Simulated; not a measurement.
# LaSi2Ir2: from the listed structure to its properties, part 2 of 3

This session takes LaSi2Ir2 and sets out to find the equilibrium cell and compute bands, density of states and charges.

DFT PBEsol, scalar-relativistic, plane waves, PAW. The steps go on from the part before.

### Step 3. Relaxing cell and atoms

Contents of input.yaml:

```yaml
crystal:
  lattice:
    - [-2.047, 2.047, 5.124]
    - [2.047, -2.047, 5.124]
    - [2.047, 2.047, -5.124]
  atoms:
    - { symbol: La, position: [0.0, 0.0, 0.0] }
    - { symbol: Si, position: [0.373, 0.373, 0.0] }
    - { symbol: Si, position: [0.627, 0.627, 0.0] }
    - { symbol: Ir, position: [0.75, 0.25, 0.5] }
    - { symbol: Ir, position: [0.25, 0.75, 0.5] }
basis:
  ecutwfc: 420
kpoints:
  mp_grid: { grid: [12, 12, 12] }
hamiltonian:
  xc: pbesol
scf:
  occupations: { method: gaussian, width: 0.1 }
output:
  forces: true
  stress: true
  eigenvalues: true
relax:
  adjacent_minimum: "off"
  f_tol: 0.005
  max_steps: 80
  cell: { stress_tol: 0.05 }
```

Launch:

```sh
dft run input.yaml --threads 2 --pin off --max-ram 5120MiB --backend cpu --events-out ev --progress --plain --runs-dir out
```

Standard output:

```text
Warning: RAYON_NUM_THREADS=2 ignored (pool sized by the plan → 2); use --threads N
basis.fft_grid_basis auto: the FFT boxes are laid along the combinations [[1, 0, 1], [0, 1, 1], [0, 0, 1]] of the cell's own vectors, 4.094, 4.094 and 5.885 Å long. The dense box has 30×30×40 points. Along the cell's own vectors, as sized, it would have 40×40×40, 1.78 times as many. Of the 16 symmetry operations that the crystal satisfies within crystal.symmetry.tolerance (time reversal apart; of a slab, those that keep its plane) the dense box along the cell's own vectors carries 16, and the one as laid loses 12 of those. basis.fft_grid_basis: typed keeps the cell's own vectors: state it where this run's energies or levels are differenced outside the engine with another run's, or held beside a run that keeps those vectors.
Engine: dft, x86_64-unknown-linux-gnu
Pseudopotentials: kind: paw
Pseudopotential: La, paw, valence charge 11, recommended cutoff 420 eV (normal), La.paw
Pseudopotential: Si, paw, valence charge 4, recommended cutoff 420 eV (normal), Si.paw
Pseudopotential: Ir, paw, valence charge 17, recommended cutoff 420 eV (normal), Ir.paw
Functional definition: PBEsol
  exchange = pbesol_x
  correlation = pbesol_c
Crystal: 5 atoms, lattice volume = 85.883 Å³
Basis set: ecut = 420 eV, 1677 PW (Γ), FFT grids on a1+a3, a2+a3, a3, exchange–correlation on 60×60×80 points (8 copies of the dense FFT grid, shifted against one another)
Bands: 32, of which v1, the nominal top of the filled ones, is band 27 counted from 1 (26 counted from 0)
Symmetry: 16 space group operations
Space group: I4/mmm (ITA 139), of the structure as read, at distance tolerance 4.4e-5 Å
k-points: 163 of 1728
Non-local potential: La, projectors of the file, l = 0: 3, l = 1: 2, l = 2: 2, l = 3: 3
Non-local potential: Si, projectors of the file, l = 0: 2, l = 1: 2, l = 2: 2
Non-local potential: Ir, projectors of the file, l = 0: 3, l = 1: 2, l = 2: 2, l = 3: 1
PAW form: soft (Blöchl's): semilocal exchange-correlation on the pseudo side does not see the compensation charge
PAW frozen core: La, regenerated for the run's functional, and the local potential with it (the file was generated under x = pbe(κ = 0.804, μ = 0.2195149727645171), c = pbe(β = 0.06672455060314922))
PAW frozen core: Si, regenerated for the run's functional, and the local potential with it (the file was generated under x = pbe(κ = 0.804, μ = 0.2195149727645171), c = pbe(β = 0.06672455060314922))
PAW frozen core: Ir, regenerated for the run's functional, and the local potential with it (the file was generated under x = pbe(κ = 0.804, μ = 0.2195149727645171), c = pbe(β = 0.06672455060314922))
PAW one-centre angular grid: La, 590 points (default); XC on 64 Gauss nodes
PAW one-centre angular grid: Si, 110 points (default); XC on 64 Gauss nodes
PAW one-centre angular grid: Ir, 590 points (default); XC on 64 Gauss nodes
Initial density: superposition of atomic densities (neutral atoms: chi_scale 0, normalization atom), corrected by the library's trained network
Initial wavefunctions: pseudopotential atomic-orbital guess
Functional: x = pbesol(κ = 0.804, μ = 0.12345679012345678), c = pbesol(β = 0.046)
SCF iter   1: F=—  HF=-31007.693246 eV  |F-HF|=—  |Δ(HF+E_count)|=         —  Δρ=3.12e-3  dr2=8.50e-3  ethr=1.77e-3  ⟨swp⟩=5.6  Hψ=20039  notcnv=0
preconditioner: auto → Kerker (q_TF=auto, 2.517 Å⁻¹)  [metal: Δε(μ)=0.006 eV  Ē_g=8.056 eV  σ=0.100 eV  W_gap=0.04  n_scr=32 (ndim 8)  ℏωp=23.7 eV  f_vac=0.000  D(μ)=1.91/eV (n_scr^D=10)]
SCF iter   2: F=—  HF=-31007.691729 eV  |F-HF|=—  |Δ(HF+E_count)|=   1.52e-3  Δρ=1.85e-3  dr2=3.32e-3  ethr=1.60e-5  ⟨swp⟩=2.2  Hψ=10461  notcnv=0  defer=2
SCF iter   3: F=—  HF=-31007.690976 eV  |F-HF|=—  |Δ(HF+E_count)|=   7.53e-4  Δρ=3.47e-4  dr2=1.29e-4  ethr=6.26e-6  ⟨swp⟩=2.0  Hψ=7420  notcnv=0  defer=3
SCF iter   4: F=—  HF=-31007.690945 eV  |F-HF|=—  |Δ(HF+E_count)|=   3.08e-5  Δρ=1.24e-4  dr2=1.12e-5  ethr=2.43e-7  ⟨swp⟩=2.0  Hψ=8838  notcnv=0  defer=3
SCF iter   5: F=—  HF=-31007.690942 eV  |F-HF|=—  |Δ(HF+E_count)|=   3.27e-6  Δρ=3.16e-5  dr2=1.92e-6  ethr=2.11e-8  ⟨swp⟩=2.0  Hψ=7923  notcnv=0  defer=3
SCF iter   6: F=—  HF=-31007.690941 eV  |F-HF|=—  |Δ(HF+E_count)|=   2.28e-7  Δρ=8.18e-6  dr2=1.48e-7  ethr=3.63e-9  ⟨swp⟩=2.3  Hψ=7087  notcnv=0  defer=3
SCF iter   7: F=-31007.690941 eV  HF=-31007.690941 eV  |F-HF|=2.12e-9  |Δ(HF+E_count)|=   2.71e-8  Δρ=1.33e-6  dr2=3.11e-9  ethr=1.89e-10  ⟨swp⟩=9.4  Hψ=23081  notcnv=0
SCF 1 converged in 7 iterations: F = -31007.690941 eV  dr2 = 3.11e-9
relax step   1: F+E_penalty+E_count = -31007.69094134 eV  Δ(F+E_penalty+E_count) = +0.000e0 eV  max|allowed force component| = 5.671e-2 eV/Å  Δτ_max = 0.0000 Å  P = +0.725 GPa  Ω = 85.883 Å³  (7 SCF iters, dr2 threshold 1.00e-7 eV, accepted)
Crystal: 5 atoms, lattice volume = 86.398 Å³
Initial density: handed on by an earlier stage of this run
Initial wavefunctions: those handed on with the density
iter 1 solved again at ethr=2.03e-6 eV; its pass at ethr=3.10e-3 eV (dr2=1.08e-3 eV) is discarded
SCF iter   1: F=—  HF=-31007.691571 eV  |F-HF|=—  |Δ(HF+E_count)|=         —  Δρ=7.82e-4  dr2=1.27e-3  ethr=2.03e-6  ⟨swp⟩=2.0  Hψ=29172  notcnv=0
preconditioner: auto → Kerker (q_TF=auto, 2.515 Å⁻¹)  [metal: Δε(μ)=0.005 eV  Ē_g=8.039 eV  σ=0.100 eV  W_gap=0.03  n_scr=32 (ndim 8)  ℏωp=23.6 eV  f_vac=0.000  D(μ)=1.96/eV (n_scr^D=10)]
SCF iter   2: F=—  HF=-31007.691392 eV  |F-HF|=—  |Δ(HF+E_count)|=   1.78e-4  Δρ=3.27e-4  dr2=2.75e-4  ethr=2.03e-6  ⟨swp⟩=1.9  Hψ=6587  notcnv=0
SCF iter   3: F=—  HF=-31007.691338 eV  |F-HF|=—  |Δ(HF+E_count)|=   5.37e-5  Δρ=7.71e-5  dr2=1.60e-5  ethr=5.18e-7  ⟨swp⟩=2.0  Hψ=6760  notcnv=0
SCF iter   4: F=—  HF=-31007.691334 eV  |F-HF|=—  |Δ(HF+E_count)|=   4.54e-6  Δρ=1.65e-5  dr2=6.49e-7  ethr=3.02e-8  ⟨swp⟩=2.0  Hψ=9388  notcnv=0
iter 5 did not close the SCF: its close was put off for the readings that it lacked (scf_convergence_deferred on its scf_iter line)
SCF iter   5: F=-31007.691334 eV  HF=-31007.691334 eV  |F-HF|=7.35e-9  |Δ(HF+E_count)|=   1.58e-7  Δρ=3.32e-6  dr2=1.33e-8  ethr=1.22e-9  ⟨swp⟩=2.0  Hψ=7851  notcnv=0
SCF iter   6: F=-31007.691334 eV  HF=-31007.691334 eV  |F-HF|=2.76e-10  |Δ(HF+E_count)|=   2.43e-9  Δρ=8.57e-7  dr2=8.33e-10  ethr=2.50e-11  ⟨swp⟩=3.6  Hψ=18924  notcnv=0
SCF 2 converged in 6 iterations: F = -31007.691334 eV  dr2 = 8.33e-10
relax step   2: F+E_penalty+E_count = -31007.69133361 eV  Δ(F+E_penalty+E_count) = -3.923e-4 eV  max|allowed force component| = 2.996e-3 eV/Å  Δτ_max = 0.0004 Å  P = -0.394 GPa  Ω = 86.398 Å³  energy of the carried Pulay correction = -1.179e-4 eV  (6 SCF iters, dr2 threshold 5.00e-7 eV, accepted)
Crystal: 5 atoms, lattice volume = 86.202 Å³
iter 1 solved again at ethr=3.26e-7 eV; its pass at ethr=3.10e-3 eV (dr2=1.73e-4 eV) is discarded
SCF iter   1: F=—  HF=-31007.691652 eV  |F-HF|=—  |Δ(HF+E_count)|=         —  Δρ=3.09e-4  dr2=1.95e-4  ethr=3.26e-7  ⟨swp⟩=2.0  Hψ=29159  notcnv=0
preconditioner: auto → Kerker (q_TF=auto, 2.516 Å⁻¹)  [metal: Δε(μ)=0.003 eV  Ē_g=8.041 eV  σ=0.100 eV  W_gap=0.02  n_scr=32 (ndim 8)  ℏωp=23.7 eV  f_vac=0.000  D(μ)=1.96/eV (n_scr^D=10)]
SCF iter   2: F=—  HF=-31007.691620 eV  |F-HF|=—  |Δ(HF+E_count)|=   3.21e-5  Δρ=1.30e-4  dr2=4.24e-5  ethr=3.26e-7  ⟨swp⟩=1.7  Hψ=6215  notcnv=0
SCF iter   3: F=—  HF=-31007.691613 eV  |F-HF|=—  |Δ(HF+E_count)|=   7.15e-6  Δρ=3.02e-5  dr2=2.49e-6  ethr=8.00e-8  ⟨swp⟩=2.0  Hψ=6738  notcnv=0
iter 4 did not close the SCF: its close was put off for the readings that it lacked (scf_convergence_deferred on its scf_iter line)
SCF iter   4: F=-31007.691612 eV  HF=-31007.691612 eV  |F-HF|=7.08e-8  |Δ(HF+E_count)|=   6.92e-7  Δρ=6.38e-6  dr2=9.51e-8  ethr=4.70e-9  ⟨swp⟩=2.0  Hψ=9449  notcnv=0
iter 5 did not close the SCF: its close was put off for the readings that it lacked (scf_convergence_deferred on its scf_iter line)
SCF iter   5: F=-31007.691612 eV  HF=-31007.691612 eV  |F-HF|=6.48e-10  |Δ(HF+E_count)|=   2.44e-8  Δρ=1.20e-6  dr2=1.59e-9  ethr=1.79e-10  ⟨swp⟩=2.0  Hψ=7686  notcnv=0
SCF iter   6: F=-31007.691612 eV  HF=-31007.691612 eV  |F-HF|=2.18e-11  |Δ(HF+E_count)|=  3.27e-10  Δρ=3.09e-7  dr2=1.08e-10  ethr=2.99e-12  ⟨swp⟩=2.3  Hψ=16089  notcnv=0
SCF 3 converged in 6 iterations: F = -31007.691612 eV  dr2 = 1.08e-10
relax step   3: F+E_penalty+E_count = -31007.69161230 eV  Δ(F+E_penalty+E_count) = -2.787e-4 eV  max|allowed force component| = 2.215e-4 eV/Å  Δτ_max = 0.0010 Å  P = +0.004 GPa  Ω = 86.202 Å³  energy of the carried Pulay correction = -7.310e-5 eV  (6 SCF iters, dr2 threshold 4.36e-7 eV, accepted)
Crystal: 5 atoms, lattice volume = 86.197 Å³
iter 1 solved again at ethr=1.81e-9 eV; its pass at ethr=3.10e-3 eV (dr2=9.60e-7 eV) is discarded
SCF iter   1: F=—  HF=-31007.691628 eV  |F-HF|=—  |Δ(HF+E_count)|=         —  Δρ=3.99e-5  dr2=1.38e-6  ethr=1.81e-9  ⟨swp⟩=3.1  Hψ=33453  notcnv=0
preconditioner: auto → Kerker (q_TF=auto, 2.516 Å⁻¹)  [metal: Δε(μ)=0.005 eV  Ē_g=8.044 eV  σ=0.100 eV  W_gap=0.03  n_scr=32 (ndim 8)  ℏωp=23.7 eV  f_vac=0.000  D(μ)=1.96/eV (n_scr^D=10)]
SCF iter   2: F=—  HF=-31007.691623 eV  |F-HF|=—  |Δ(HF+E_count)|=   4.92e-6  Δρ=2.13e-5  dr2=4.47e-7  ethr=1.81e-9  ⟨swp⟩=1.3  Hψ=5715  notcnv=0
iter 3 did not close the SCF: its close was put off for the readings that it lacked (scf_convergence_deferred on its scf_iter line)
SCF iter   3: F=-31007.691623 eV  HF=-31007.691623 eV  |F-HF|=5.20e-9  |Δ(HF+E_count)|=   1.31e-7  Δρ=3.12e-6  dr2=9.37e-9  ethr=8.43e-10  ⟨swp⟩=2.1  Hψ=7457  notcnv=0
iter 4 did not close the SCF: its close was put off for the readings that it lacked (scf_convergence_deferred on its scf_iter line)
SCF iter   4: F=-31007.691623 eV  HF=-31007.691623 eV  |F-HF|=3.42e-10  |Δ(HF+E_count)|=   2.82e-9  Δρ=6.27e-7  dr2=5.35e-10  ethr=1.77e-11  ⟨swp⟩=2.0  Hψ=8633  notcnv=0
iter 5 did not close the SCF: its close was put off for the readings that it lacked (scf_convergence_deferred on its scf_iter line)
SCF iter   5: F=-31007.691623 eV  HF=-31007.691623 eV  |F-HF|=1.82e-11  |Δ(HF+E_count)|=  9.82e-11  Δρ=1.45e-7  dr2=1.16e-11  ethr=1.01e-12  ⟨swp⟩=2.0  Hψ=8406  notcnv=0
SCF iter   6: F=-31007.691623 eV  HF=-31007.691623 eV  |F-HF|=1.09e-11  |Δ(HF+E_count)|=  7.28e-12  Δρ=2.47e-8  dr2=6.35e-13  ethr=1.00e-12  ⟨swp⟩=2.7  Hψ=12537  notcnv=0
SCF 4 converged in 6 iterations: F = -31007.691623 eV  dr2 = 6.35e-13
relax step   4: F+E_penalty+E_count = -31007.69162276 eV  Δ(F+E_penalty+E_count) = -1.047e-5 eV  max|allowed force component| = 5.993e-3 eV/Å  Δτ_max = 0.0001 Å  P = +0.010 GPa  Ω = 86.197 Å³  energy of the carried Pulay correction = -7.192e-5 eV  (6 SCF iters, dr2 threshold 1.08e-8 eV, accepted)
Crystal: 5 atoms, lattice volume = 86.192 Å³
iter 1 solved again at ethr=2.69e-9 eV; its pass at ethr=3.10e-3 eV (dr2=1.43e-6 eV) is discarded
SCF iter   1: F=—  HF=-31007.691631 eV  |F-HF|=—  |Δ(HF+E_count)|=         —  Δρ=2.85e-5  dr2=1.30e-6  ethr=2.69e-9  ⟨swp⟩=2.6  Hψ=28225  notcnv=0
preconditioner: auto → Kerker (q_TF=auto, 2.516 Å⁻¹)  [metal: Δε(μ)=0.003 eV  Ē_g=8.043 eV  σ=0.100 eV  W_gap=0.02  n_scr=32 (ndim 8)  ℏωp=23.7 eV  f_vac=0.000  D(μ)=1.97/eV (n_scr^D=10)]
SCF iter   2: F=—  HF=-31007.691626 eV  |F-HF|=—  |Δ(HF+E_count)|=   4.86e-6  Δρ=1.52e-5  dr2=3.75e-7  ethr=2.44e-9  ⟨swp⟩=1.2  Hψ=5271  notcnv=0
SCF iter   3: F=—  HF=-31007.691626 eV  |F-HF|=—  |Δ(HF+E_count)|=   9.50e-8  Δρ=3.27e-6  dr2=2.96e-8  ethr=7.07e-10  ⟨swp⟩=2.1  Hψ=8696  notcnv=0
iter 4 did not close the SCF: its close was put off for the readings that it lacked (scf_convergence_deferred on its scf_iter line)
SCF iter   4: F=-31007.691626 eV  HF=-31007.691626 eV  |F-HF|=4.22e-10  |Δ(HF+E_count)|=   6.59e-9  Δρ=8.11e-7  dr2=6.74e-10  ethr=5.59e-11  ⟨swp⟩=2.0  Hψ=7954  notcnv=0
iter 5 did not close the SCF: its close was put off for the readings that it lacked (scf_convergence_deferred on its scf_iter line)
SCF iter   5: F=-31007.691626 eV  HF=-31007.691626 eV  |F-HF|=1.46e-11  |Δ(HF+E_count)|=  1.75e-10  Δρ=1.58e-7  dr2=2.47e-11  ethr=1.27e-12  ⟨swp⟩=2.0  Hψ=8969  notcnv=0
SCF iter   6: F=-31007.691626 eV  HF=-31007.691626 eV  |F-HF|=0.00e0  |Δ(HF+E_count)|=  1.09e-11  Δρ=2.88e-8  dr2=1.89e-12  ethr=1.00e-12  ⟨swp⟩=2.9  Hψ=15523  notcnv=0
SCF 5 converged in 6 iterations: F = -31007.691626 eV  dr2 = 1.89e-12
relax step   5: F+E_penalty+E_count = -31007.69162572 eV  Δ(F+E_penalty+E_count) = -2.954e-6 eV  max|allowed force component| = 1.942e-3 eV/Å  Δτ_max = 0.0005 Å  P = -0.002 GPa  Ω = 86.192 Å³  energy of the carried Pulay correction = -7.090e-5 eV  (6 SCF iters, dr2 threshold 2.24e-9 eV, accepted)
Initial wavefunctions: pseudopotential atomic-orbital guess (no wavefunctions were taken with the density)
iter 1 solved again at ethr=2.03e-7 eV; its pass at ethr=3.10e-3 eV (dr2=1.08e-4 eV) is discarded
SCF iter   1: F=—  HF=-31007.691701 eV  |F-HF|=—  |Δ(HF+E_count)|=         —  Δρ=6.37e-6  dr2=6.02e-9  ethr=2.03e-7  ⟨swp⟩=3.9  Hψ=37582  notcnv=0
eigensolver tolerance schedule: the retry pair's looser diagonalisation over-reported the residual by 17895.46 of it (diagonalisation noise at an unbounded share of the residual, at the tolerance the schedule requests for it); recorded, not acted on — ethr = c·dr2/N_el stays at c = 1.0e-1
SCF iter   2: F=—  HF=-31007.691698 eV  |F-HF|=—  |Δ(HF+E_count)|=   3.56e-6  Δρ=3.21e-6  dr2=1.30e-9  ethr=1.14e-11  ⟨swp⟩=3.6  Hψ=12915  notcnv=0
iter 3 did not close the SCF: its close was put off for the readings that it lacked (scf_convergence_deferred on its scf_iter line)
SCF iter   3: F=-31007.691698 eV  HF=-31007.691698 eV  |F-HF|=1.09e-11  |Δ(HF+E_count)|=  2.51e-10  Δρ=4.26e-7  dr2=2.47e-11  ethr=2.46e-12  ⟨swp⟩=3.0  Hψ=9542  notcnv=0
iter 4 did not close the SCF: its close was put off for the readings that it lacked (scf_convergence_deferred on its scf_iter line)
SCF iter   4: F=-31007.691698 eV  HF=-31007.691698 eV  |F-HF|=0.00e0  |Δ(HF+E_count)|=  2.18e-11  Δρ=6.01e-8  dr2=2.20e-12  ethr=1.00e-12  ⟨swp⟩=1.0  Hψ=5216  notcnv=0
iter 5 did not close the SCF: its close was put off for the readings that it lacked (scf_convergence_deferred on its scf_iter line)
SCF iter   5: F=-31007.691698 eV  HF=-31007.691698 eV  |F-HF|=3.64e-12  |Δ(HF+E_count)|=  3.64e-12  Δρ=1.34e-8  dr2=1.46e-13  ethr=1.00e-12  ⟨swp⟩=1.0  Hψ=5216  notcnv=0
iter 6 did not close the SCF: its close was put off for the readings that it lacked (scf_convergence_deferred on its scf_iter line)
SCF iter   6: F=-31007.691698 eV  HF=-31007.691698 eV  |F-HF|=1.09e-11  |Δ(HF+E_count)|=  3.64e-12  Δρ=1.95e-9  dr2=2.89e-15  ethr=1.00e-12  ⟨swp⟩=1.0  Hψ=5219  notcnv=0
SCF iter   7: F=-31007.691698 eV  HF=-31007.691698 eV  |F-HF|=1.09e-11  |Δ(HF+E_count)|=  3.64e-12  Δρ=3.93e-10  dr2=7.62e-17  ethr=1.00e-12  ⟨swp⟩=3.6  Hψ=13729  notcnv=0
SCF 6 converged in 7 iterations: F = -31007.691698 eV  dr2 = 7.62e-17
relax step   6: F+E_penalty+E_count = -31007.69169781 eV  Δ(F+E_penalty+E_count) = -7.209e-5 eV  max|allowed force component| = 1.958e-3 eV/Å  Δτ_max = 0.0000 Å  P = -0.002 GPa  Ω = 86.192 Å³  stress off target by 3.06e-3 GPa  SCF on the basis re-selected at this cell (its energy is not comparable with the rows above)  (7 SCF iters)
basis re-selected at this cell: Δ(F+E_penalty+E_count) = -7.209e-5 eV, ΔP = -0.000 GPa vs the last step (what re-selecting the basis moved, of the pressure what is left beyond the Pulay correction that the steps carried, after the strain that the cell walked since its last selection, with what the two solves' SCF thresholds leave and, on support functions, any second-order correction that the steps lacked; it is no measure of the basis error at this ecutwfc). This SCF's stress stands 3.06e-3 GPa from its target on what of the cell is left free (relax.cell.stress_tol is 5.00e-2 GPa) and its largest allowed force component is 1.96e-3 eV/Å (relax.f_tol is 5.00e-3 eV/Å): within both
SCF converged after 7 iterations
Free energy (F): -31007.691698 eV
Harris-Foulkes:  -31007.691698 eV  (|F-HF|=1.09e-11)
Internal energy: -31007.681873 eV  (E = F + TS)
E sigma→0 (E₀):  -31007.686785 eV
Entropy (-TS):   -0.009825 eV (-1.965 meV/atom)
Fermi energy:    16.517615 eV
--- Per-component energies (eV) ---
  E_band       = -370.349341
  E_kinetic    = 1530.062898
  E_local      = -4275.446454  (includes V_loc(G=0)·N_el)
  E_nonlocal   = 299.140407
  E_hartree    = 1731.723246
  E_xc         = -786.223184
  E_vxc        = -847.538280  (∫ρ·V_xc dr)
  E_paw        = -24504.668404  (= ΣΔE_a)
  E_vpaw       = -540.014542  (= ΣTr[D̂ρ^β])
  E_aug_tail   = 0.000137  (compensation charges beyond the density's cutoff)
  E_ewald      = -5003.033719
  E_core_change = 0.763200  (= ΣΔE_core)
  E_smearing   = -0.009825  (= −TS)
  E_closure    = 0.000000  (closes the sum)
  Σ components = -31007.691698   (vs F -31007.691698, Δ=0.00e0)
--- Forces (eV/Å), atoms counted from 1 ---
  atom   1  La     0.00000000     0.00000000     0.00000000
  atom   2  Si     0.00000000     0.00000000    -0.00195783
  atom   3  Si    -0.00000000     0.00000000     0.00195783
  atom   4  Ir     0.00000000     0.00000000    -0.00000000
  atom   5  Ir    -0.00000000     0.00000000     0.00000000
  max |Σ_I F_I| component: 6.94e-18 eV/Å
--- Stress (GPa, compression-positive) ---
       -0.001762       0.000000       0.000000
        0.000000      -0.001762      -0.000000
        0.000000      -0.000000      -0.003063
  P = ⅓ Tr σ = -0.0022 GPa (-0.022 kbar)
--- Band table (eV; the first three rows and the last of 163) ---
  k-point 0: bands = ["-75.9055", "-75.8876", "-32.9493", "-32.9493", "-32.7513", "-32.7513", "-32.6822", "-32.6382", "-15.5514", "0.5230", "0.7134", "0.7134", "5.0971", "7.9084", "9.6614", "11.0585", "11.4652", "11.4652", "13.5640", "13.6487", "13.6487", "13.8836", "14.4464", "15.2682", "15.2682", "15.3050", "15.7211", "17.0382", "18.0223", "18.0223", "19.0540", "19.1006"]
  k-point 1: bands = ["-75.9049", "-75.8882", "-32.9510", "-32.9350", "-32.7664", "-32.7500", "-32.6807", "-32.6397", "-15.5474", "0.5302", "0.6585", "0.6877", "5.2802", "7.9615", "9.8107", "11.0254", "11.4533", "11.5705", "12.9840", "13.1822", "13.9854", "14.1893", "14.4325", "15.0062", "15.1312", "15.2788", "15.7515", "17.1779", "17.5408", "18.1716", "19.0710", "19.1253"]
  k-point 2: bands = ["-75.9032", "-75.8899", "-32.9556", "-32.8956", "-32.8077", "-32.7465", "-32.6765", "-32.6436", "-15.5364", "0.5334", "0.5493", "0.6184", "5.7641", "8.1016", "10.0538", "10.9215", "11.6448", "11.8709", "12.2403", "12.5083", "13.9505", "14.2956", "14.4245", "14.5802", "14.7132", "15.4095", "15.8593", "16.9127", "17.3865", "18.5018", "19.0983", "19.1959"]
  k-point 162: bands = ["-75.9055", "-75.8876", "-32.9493", "-32.9493", "-32.7513", "-32.7513", "-32.6825", "-32.6382", "-15.5461", "0.3129", "0.7312", "0.7312", "6.3423", "6.7194", "10.1789", "11.0839", "11.1243", "11.1243", "12.2002", "12.8433", "13.3770", "13.3770", "15.3962", "16.1704", "16.2249", "16.2249", "17.0380", "18.1193", "18.5993", "18.8053", "18.8327", "18.8327"]
--- Relaxed structure (5 steps of the walk, 5 accepted, 1 SCFs on fresh bases) ---
  F+E_penalty+E_count = -31007.69169781 eV   max|allowed force component| = 1.958e-3 eV/Å   (the final SCF, on the basis selected at the relaxed cell)
  cell:  # Å, volume = 86.1920 Å³
    - [-2.049226118922683, 2.049226118922683, 5.131300071555952]
    - [2.049226118922683, -2.049226118922683, 5.131300071555952]
    - [2.049226118922683, 2.049226118922683, -5.131300071555952]
  atoms:
    - { symbol: La, position: [1.057964649185677e-21, 1.0579646491857257e-21, 3.969231535360847e-36] }
    - { symbol: Si, position: [0.3731040425768334, 0.3731040425768334, 6.718291895036692e-35] }
    - { symbol: Si, position: [0.6268959574231667, 0.6268959574231667, 3.557607524286387e-35] }
    - { symbol: Ir, position: [0.7499999999999998, 0.25000000000000006, 0.4999999999999999] }
    - { symbol: Ir, position: [0.25000000000000006, 0.7499999999999998, 0.4999999999999999] }
```

Run time: 7.4 min. Hardware: 2 threads of Intel Xeon at 2.50GHz (Skylake/Cascade Lake), shared host; peak memory 0.68 GiB.

Step by step:

| step | E - E(step 1) (eV/cell) | largest force component (eV/Å) | pressure (GPa) | volume (Å³) |
| --- | --- | --- | --- | --- |
| 1 | 0.0000 | 0.0567 | 0.72 | 85.88 |
| 2 | -0.0004 | 0.0030 | -0.39 | 86.40 |
| 3 | -0.0007 | 0.0002 | 0.00 | 86.20 |
| 4 | -0.0007 | 0.0060 | 0.01 | 86.20 |
| 5 | -0.0007 | 0.0019 | 0.00 | 86.19 |
| 6 | -0.0008 | 0.0020 | 0.00 | 86.19 |

Step 1 is the start. Step 6 repeats the geometry before it on a plane-wave basis chosen anew for that cell, so its energy need not be comparable with the rows above.

Lengths and angles in the start's conventional setting:

|  | before | after | change |
| --- | --- | --- | --- |
| a (Å) | 4.094 | 4.098 | +0.1 % |
| b (Å) | 4.094 | 4.098 | +0.1 % |
| c (Å) | 10.248 | 10.263 | +0.1 % |
| volume (Å³/atom) | 17.18 | 17.24 | +0.4 % |
| shortest distance (Å) | 2.404 | 2.407 | +0.1 % |
| space group (0.01 Å) | I4/mmm | I4/mmm | same |

The run keeps the 16 symmetry operations of the start, so it could not have lowered the symmetry.

(Part 2 of 3 ends here.)
